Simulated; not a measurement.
**CaS: response to strain**

CaS is deformed so: xy engineering shear strain of -1 %. What stress and forces result, by LAPW, PAW and all-electron datasets made for the crystal?

The COD entry's cell or inner coordinates are ideal or old and differ from later refinements, so a difference from it is no clean test against experiment.

Computed with an electronic-structure code (DFT PBE, scalar-relativistic, unless a step's input says otherwise).

1 further run of the same task is left out (it didn't finish). Runs told in other sessions of the task aren't counted.

### Step 1. Starting point

The structure is cubic, space group Fm-3m (No. 225). Conventional cell: a = 5.686 Å, b = 5.686 Å, c = 5.686 Å, α = 90.00°, β = 90.00°, γ = 90.00°. Around Ca (site symmetry m-3m) lie 6 S at 2.84 Å. S (site symmetry m-3m) has 6 Ca at 2.84 Å in its first shell of neighbours.

As a file:

```
Ca S
1.0
     0.00000    2.84300    2.84300
     2.84300    0.00000    2.84300
     2.84300    2.84300    0.00000
Ca S
1 1
Direct
  0.00000 0.00000 0.00000
  0.50000 0.50000 0.50000
```

Atoms are numbered in the order of the input: Ca1, S2.

### Step 2. The deformed structure

Space group Fm-3m before, Immm after.

### Step 3. LAPW, all electrons

Contents of input.yaml:

```yaml
crystal:
  lattice:
    - [-0.014215, 2.843, 2.843]
    - [2.843, -0.014215, 2.843]
    - [2.828785, 2.828785, 0.0]
  atoms:
    - { symbol: Ca, position: [0.0, 0.0, 0.0] }
    - { symbol: S, position: [0.5, 0.5, 0.5] }
kpoints:
  mp_grid: { grid: [7, 7, 7] }
scf:
  occupations: { method: fermi_dirac, width: 0.01 }
hamiltonian:
  xc: pbe
  pseudopotentials: { kind: all_electron, lapw: { basis_error: 0.00025 } }
output:
  forces: true
  stress: true
  eigenvalues: true
```

Run with:

```sh
dft run input.yaml --threads 1 --pin off --max-ram 2048MiB --backend cpu --events-out ev --progress --plain --runs-dir out
```

Standard output (excerpt; [...] marks lines left out):

```text
LAPW: plane waves up to 7.156 Å⁻¹, error target 2.5e-4 eV per atom; small_component_spin mean_spin; S in spheres of 1.355 Å, 14 of its electrons in bands, Dirac shells []; Ca in spheres of 1.488 Å, 16 of its electrons in bands, Dirac shells []
[...]
Pseudopotentials: kind: all_electron
Pseudopotential: Ca, LAPW, valence charge 16, Koelling and Harmon's equation, gaussian nucleus
Pseudopotential: S, LAPW, valence charge 14, Koelling and Harmon's equation, gaussian nucleus
Functional definition: PBE
[...]
Crystal: 2 atoms, lattice volume = 45.957 Å³
Basis set: ecut = 195.0965412174701 eV, 283 PW (Γ), exchange–correlation at level 2
Bands: 19, of which v1, the nominal top of the filled ones, is band 15 counted from 1 (14 counted from 0)
Symmetry: 8 space group operations
Space group: Immm (ITA 71), of the structure as read, at distance tolerance 3.6e-5 Å
k-points: 64 of 343
[...]
SCF iter   1: F=—  HF=-29381.693923 eV  |F-HF|=—  |Δ(HF+E_count)|=         —  Δρ=2.98e-2  dr2=7.90e-1  ethr=2.63e-3  ⟨swp⟩=2.0  Hψ=7688  notcnv=0
[...]
the basis was enlarged: its passes take 494.6 KiB over the memory plan, 1 of 1 planned eigensolver slots
[...]
SCF iter   7: F=-29381.482813 eV  HF=-29381.482813 eV  |F-HF|=6.61e-9  |Δ(HF+E_count)|=   5.41e-6  Δρ=2.53e-6  dr2=2.81e-9  ethr=1.04e-8  ⟨swp⟩=3.0  Hψ=3885  notcnv=0
[...]
SCF converged after 7 iterations
Free energy (F): -29381.482813 eV
[...]
E sigma→0 (E₀):  -29381.482813 eV
Fermi energy:    7.864807 eV
[...]
--- Forces (eV/Å), atoms counted from 1 ---
  atom   1  Ca     0.00000000     0.00000000     0.00000000
  atom   2  S      0.00000000     0.00000000    -0.00000000
[...]
--- Stress (GPa, compression-positive) ---
        0.789810       0.337617       0.000000
        0.337617       0.789810      -0.000000
        0.000000      -0.000000       0.785346
  P = ⅓ Tr σ = 0.7883 GPa (7.883 kbar)
--- Band table (eV; the first three rows and the last of 64) ---
  k-point 0: bands = ["-319.8800", "-319.8797", "-319.8795", "-196.8203", "-141.5881", "-141.5874", "-141.5866", "-32.5463", "-13.5235", "-13.5226", "-13.5216", "-4.6838", "6.6259", "6.6511", "6.6774", "10.7759", "10.7811", "10.8543", "10.8684"]
[...]
```

Run time: 6.3 s. Hardware: 1 thread of Intel Xeon 6975P-C (Granite Rapids), shared host; peak memory 0.35 GiB.

Result: pressure 0.79 GPa; gap on the k mesh 2.39 eV (an odd mesh misses the zone boundary).

### Step 4. Frozen-core PAW

Changes to input.yaml since step 3:

```diff
@@ -14,3 +14,3 @@
   xc: pbe
-  pseudopotentials: { kind: all_electron, lapw: { basis_error: 0.00025 } }
+  pseudopotentials: { kind: paw }
 output:
@@ -19 +19,6 @@
   eigenvalues: true
+  efg: { contact_densities: true }
+  write_density: true
+  write_potential: true
+  elf: true
+  volumetric_format: npy
```

Run with:

```sh
dft run input.yaml --threads 1 --pin off --max-ram 2048MiB --backend cpu --events-out ev --progress --plain --runs-dir out
```

Standard output:

```text
Engine: dft
Pseudopotentials: kind: paw
Pseudopotential: Ca, paw, valence charge 10, recommended cutoff 420 eV (normal)
Pseudopotential: S, paw, valence charge 6, recommended cutoff 420 eV (normal)
[... 1 set-up line as earlier in the session ...]
  parameter kappa = 0.804
  parameter beta = 0.06672455060314922
  exchange = pbe_x(kappa = kappa, mu = beta*pi^2/3)
  correlation = pbe_c(beta = beta)
Crystal: 2 atoms, lattice volume = 45.957 Å³
Basis set: ecut = 420 eV, 893 PW (Γ), exchange–correlation on 54×54×54 points (8 copies of the dense FFT grid, shifted against one another)
Bands: 12, of which v1, the nominal top of the filled ones, is band 8 counted from 1 (7 counted from 0)
[... 2 set-up lines as earlier in the session ...]
k-points: 64 of 343
Non-local potential: Ca, projectors of the file, l = 0: 3, l = 1: 2, l = 2: 2
Non-local potential: S, projectors of the file, l = 0: 2, l = 1: 2, l = 2: 2
PAW form: soft (Blöchl's): semilocal exchange-correlation on the pseudo side does not see the compensation charge
PAW one-centre angular grid: Ca, 110 points (default); XC on 64 Gauss nodes
PAW one-centre angular grid: S, 110 points (default); XC on 64 Gauss nodes
Initial density: superposition of atomic densities (neutral atoms: chi_scale 0, normalization atom), corrected by the library's trained network
Initial wavefunctions: pseudopotential atomic-orbital guess
Functional: x = pbe(κ = 0.804, μ = 0.2195149727645171), c = pbe(β = 0.06672455060314922)
SCF iter   1: F=—  HF=-2723.260038 eV  |F-HF|=—  |Δ(HF+E_count)|=         —  Δρ=3.84e-4  dr2=4.11e-5  ethr=1.77e-3  ⟨swp⟩=7.5  Hψ=5528  notcnv=0
preconditioner: auto → none  [insulator: Δε(μ)=2.386 eV  Ē_g=16.329 eV  σ=0.010 eV  W_gap=1.00  n_scr=14 (ndim 8)  ℏωp=20.5 eV  f_vac=0.000  D(μ)=0.00/eV (n_scr^D=0)  ε∞_Penn≈2.6]
SCF iter   2: F=—  HF=-2723.259952 eV  |F-HF|=—  |Δ(HF+E_count)|=   8.67e-5  Δρ=3.80e-4  dr2=1.16e-4  ethr=2.57e-7  ⟨swp⟩=3.0  Hψ=2212  notcnv=0
SCF iter   3: F=—  HF=-2723.259932 eV  |F-HF|=—  |Δ(HF+E_count)|=   2.01e-5  Δρ=1.52e-4  dr2=1.36e-5  ethr=2.57e-7  ⟨swp⟩=2.0  Hψ=1033  notcnv=0
SCF iter   4: F=—  HF=-2723.259947 eV  |F-HF|=—  |Δ(HF+E_count)|=   1.58e-5  Δρ=4.16e-5  dr2=1.03e-6  ethr=8.53e-8  ⟨swp⟩=2.2  Hψ=1210  notcnv=0
SCF iter   5: F=—  HF=-2723.259948 eV  |F-HF|=—  |Δ(HF+E_count)|=   3.81e-7  Δρ=2.25e-5  dr2=3.77e-7  ethr=6.45e-9  ⟨swp⟩=2.6  Hψ=1248  notcnv=0
SCF iter   6: F=—  HF=-2723.259948 eV  |F-HF|=—  |Δ(HF+E_count)|=   7.35e-8  Δρ=1.14e-5  dr2=1.03e-7  ethr=2.35e-9  ⟨swp⟩=2.0  Hψ=894  notcnv=0
SCF iter   7: F=-2723.259948 eV  HF=-2723.259948 eV  |F-HF|=7.10e-9  |Δ(HF+E_count)|=   3.11e-8  Δρ=3.23e-6  dr2=8.34e-9  ethr=6.25e-10  ⟨swp⟩=8.0  Hψ=3946  notcnv=0
the search or the solves at the SCF's close seem to have found levels that the self-consistency loop had missed (the run counts 1). By its estimate they hold under 1e-12 electrons; where the run keeps them, the occupations were computed again with them
SCF 1 converged in 7 iterations: F = -2723.259948 eV  dr2 = 8.34e-9
SCF converged after 7 iterations
Free energy (F): -2723.259948 eV
Harris-Foulkes:  -2723.259948 eV  (|F-HF|=7.10e-9)
Internal energy: -2723.259948 eV  (E = F + TS)
E sigma→0 (E₀):  -2723.259948 eV
Fermi energy:    7.231755 eV
--- Per-component energies (eV) ---
  E_band       = -133.788221
  E_kinetic    = 386.705206
  E_local      = -821.672216  (includes V_loc(G=0)·N_el)
  E_nonlocal   = 91.688914
  E_hartree    = 269.940802
  E_xc         = -236.099710
  E_vxc        = -260.926549  (∫ρ·V_xc dr)
  E_paw        = -1458.676840  (= ΣΔE_a)
  E_vpaw       = -69.466049  (= ΣTr[D̂ρ^β])
  E_aug_tail   = -0.000004  (compensation charges beyond the density's cutoff)
  E_ewald      = -955.146099
  E_smearing   = -0.000000  (= −TS)
  E_closure    = -0.000000  (closes the sum)
  Σ components = -2723.259948   (vs F -2723.259948, Δ=0.00e0)
--- Forces (eV/Å), atoms counted from 1 ---
  atom   1  Ca     0.00000000     0.00000000     0.00000000
  atom   2  S      0.00000000     0.00000000    -0.00000000
  max |Σ_I F_I| component: 1.97e-31 eV/Å
--- Stress (GPa, compression-positive) ---
        0.798626       0.337559       0.000000
        0.337559       0.798626      -0.000000
        0.000000      -0.000000       0.794115
  P = ⅓ Tr σ = 0.7971 GPa (7.971 kbar)
--- PAW observables at the nuclei: V_zz in 10²¹ V/m², potentials from the cell's mean, atoms counted from 1 ---
  atom   1  Ca V_zz =    +0.067393   η = 0.9699   by run symmetry: allowed
            electrostatic potential = -2213.790736 V   contact ρ = 41253.566792 e/Å³
  atom   2  S  V_zz =    -0.138318   η = 0.9835   by run symmetry: allowed
            electrostatic potential = -1633.642745 V   contact ρ = 19764.099033 e/Å³
--- Band table (eV; the first three rows and the last of 64) ---
  k-point 0: bands = ["-33.1765", "-14.1569", "-14.1559", "-14.1548", "-5.3169", "5.9931", "6.0183", "6.0446", "10.1427", "10.1481", "10.2210", "10.2357"]
  k-point 1: bands = ["-33.1743", "-14.1897", "-14.1589", "-14.1573", "-5.1760", "5.2113", "5.7056", "5.7396", "10.1815", "10.4401", "10.4876", "11.1835"]
  k-point 2: bands = ["-33.1692", "-14.2624", "-14.1649", "-14.1628", "-4.8387", "3.8930", "5.1956", "5.2299", "10.3863", "11.1780", "11.2199", "12.5463"]
  k-point 63: bands = ["-33.1613", "-14.2728", "-14.2195", "-14.2010", "-4.6481", "3.8112", "4.7108", "5.1584", "8.8856", "11.9689", "12.4947", "12.6738"]
```

Wall time 2.3 s (1 thread of Intel Xeon 6975P-C (Granite Rapids), shared host); peak memory 0.38 GiB.

Read from it: pressure 0.80 GPa; gap on the k mesh 2.39 eV (an odd mesh misses the zone boundary); Vzz Ca1 0.07 (η = 0.97), S2 -0.14 (η = 0.98) (10²¹ V/m²).

The fields are shown in the conventional cell of this run's space group, carried over from its grid by interpolation.

Density in a lattice plane of the grid's cell (edges 4.00 and 5.69 Å, at 0.000 of the third edge), which holds Ca and S.

Ten even steps from ' ' (0.03 e/Å³) to '@' (6.91 e/Å³):
```
%%##==..                  ..==##
==--..                      ..--
....                          ..
                                
                                
                                
....                          ..
......                      ....
  ......                  ......
    ....                  ....  
  ......                  ......
......                      ....
....                          ..
                                
                                
                                
....                          ..
==--..                      ..--
%%##==..                  ..==##
@@%%++::                  ::++%%
```
Columns run along the first of these edges and rows up along the second, over one cell in 16 and 20 even steps from the bottom left corner. Atoms in the plane (fractional): Ca at (0.00, 0.00), S at (0.00, 0.50).

ELF in the same plane.

Values, 12 rows by 8 columns:
```
0.85 0.82 0.18 0.03 0.06 0.03 0.17 0.82
0.45 0.20 0.02 0.03 0.04 0.03 0.02 0.21
0.32 0.30 0.20 0.06 0.03 0.06 0.20 0.30
0.86 0.84 0.70 0.24 0.04 0.24 0.70 0.84
0.55 0.81 0.83 0.44 0.07 0.44 0.83 0.81
0.01 0.59 0.85 0.51 0.08 0.51 0.85 0.59
0.55 0.81 0.83 0.44 0.07 0.44 0.83 0.81
0.86 0.84 0.70 0.24 0.04 0.24 0.70 0.84
0.32 0.30 0.20 0.06 0.03 0.06 0.20 0.30
0.45 0.21 0.02 0.03 0.04 0.03 0.02 0.20
0.85 0.82 0.17 0.03 0.06 0.03 0.18 0.82
0.75 0.85 0.39 0.04 0.07 0.04 0.39 0.85
```
Columns run along the first of these edges and rows up along the second, over one cell in 8 and 12 even steps from the bottom left corner. Atoms in the plane (fractional): Ca at (0.00, 0.00), S at (0.00, 0.50).

Both are smooth fields of the valence electrons: close to the nuclei they are not physical.

The highest ELF values outside the cores: 0.87 in the shell around S, 0.9 Å from S.

### Step 5. All-electron PAW on datasets made for the crystal

Changes to input.yaml since step 4:

```diff
@@ -14,3 +14,3 @@
   xc: pbe
-  pseudopotentials: { kind: paw }
+  pseudopotentials: { kind: all_electron, datasets: crystal }
 output:
@@ -20,5 +20 @@
   efg: { contact_densities: true }
-  write_density: true
-  write_potential: true
-  elf: true
-  volumetric_format: npy
```

Run with:

```sh
dft run input.yaml --threads 1 --pin off --max-ram 2048MiB --backend cpu --events-out ev --progress --plain --runs-dir out
```

Standard output (excerpt; [...] marks lines left out):

```text
[...]
[... 1 set-up line as earlier in the session ...]
Pseudopotential: Ca, paw, valence charge 10, recommended cutoff 240 eV (normal), Koelling and Harmon's equation, gaussian nucleus
Pseudopotential: S, paw, valence charge 6, recommended cutoff 240 eV (normal), Koelling and Harmon's equation, gaussian nucleus
[... 1 set-up line as earlier in the session ...]
[...]
Crystal: 2 atoms, lattice volume = 45.957 Å³
Basis set: ecut = 240 eV, 391 PW (Γ), exchange–correlation on 48×48×48 points (8 copies of the dense FFT grid, shifted against one another)
Bands: 12, of which v1, the nominal top of the filled ones, is band 8 counted from 1 (7 counted from 0)
[... 2 set-up lines as earlier in the session ...]
k-points: 64 of 343
[...]
--- Forces (eV/Å), atoms counted from 1 ---
  atom   1  Ca     0.00000000     0.00000000     0.00000000
  atom   2  S      0.00000000     0.00000000     0.00000000
[...]
--- Stress (GPa, compression-positive) ---
        0.789992       0.337616       0.000000
        0.337616       0.789992      -0.000000
        0.000000      -0.000000       0.785459
  P = ⅓ Tr σ = 0.7885 GPa (7.885 kbar)
--- PAW observables at the nuclei: V_zz in 10²¹ V/m², potentials from the cell's mean, atoms counted from 1 ---
  atom   1  Ca V_zz =    +0.066985   η = 0.9713   by run symmetry: allowed
            electrostatic potential = -2213.810319 V   contact ρ = 41297.909936 e/Å³
  atom   2  S  V_zz =    -0.138003   η = 0.9827   by run symmetry: allowed
            electrostatic potential = -1633.471344 V   contact ρ = 19782.189760 e/Å³
--- Band table (eV; the first three rows and the last of 64) ---
  k-point 0: bands = ["-32.5463", "-13.5235", "-13.5226", "-13.5216", "-4.6837", "6.6260", "6.6512", "6.6774", "10.7759", "10.7811"]
[...]
```

Wall time 4.6 s (1 thread of Intel Xeon 6975P-C (Granite Rapids), shared host); peak memory 0.43 GiB.

This run gives: pressure 0.79 GPa; gap on the k mesh 2.39 eV (an odd mesh misses the zone boundary); Vzz Ca1 0.07 (η = 0.97), S2 -0.14 (η = 0.98) (10²¹ V/m²).

### Step 6. Side by side

Stress (GPa, compression positive):

```csv
method,xx,yy,zz,yz,xz,xy
LAPW,0.79,0.79,0.79,0.00,0.00,0.34
PAW,0.80,0.80,0.79,0.00,0.00,0.34
crystal datasets,0.79,0.79,0.79,0.00,0.00,0.34
```

| method | pressure (GPa) | gap on the k mesh (eV) | Vzz Ca1 (10²¹ V/m²) | Vzz S2 (10²¹ V/m²) | SCF cycles, by the record's count | time |
| --- | --- | --- | --- | --- | --- | --- |
| LAPW | 0.79 | 2.39 | – | – | 7 | 6.3 s |
| PAW | 0.80 | 2.39 | 0.07 | -0.14 | 7 | 2.3 s |
| crystal datasets | 0.79 | 2.39 | 0.07 | -0.14 | 8 | 4.6 s |

### Step 7. Outcome

```
                                 quantity                                           value
                                 pressure  LAPW 0.79, PAW 0.80, crystal datasets 0.79 GPa
largest shear or deviatoric stress (LAPW)                                        0.34 GPa
```

What this shows: The largest part of the stress beyond the pressure is 0.34 GPa in size, in the xy component; the atoms are carried along and not relaxed. No run of the undeformed cell stands beside it, so pressure and stress hold what the given cell had before the change, as far as its symmetry allows. PAW: stress within 0.01 GPa of LAPW. Crystal datasets: stress within 0.01 GPa of LAPW.
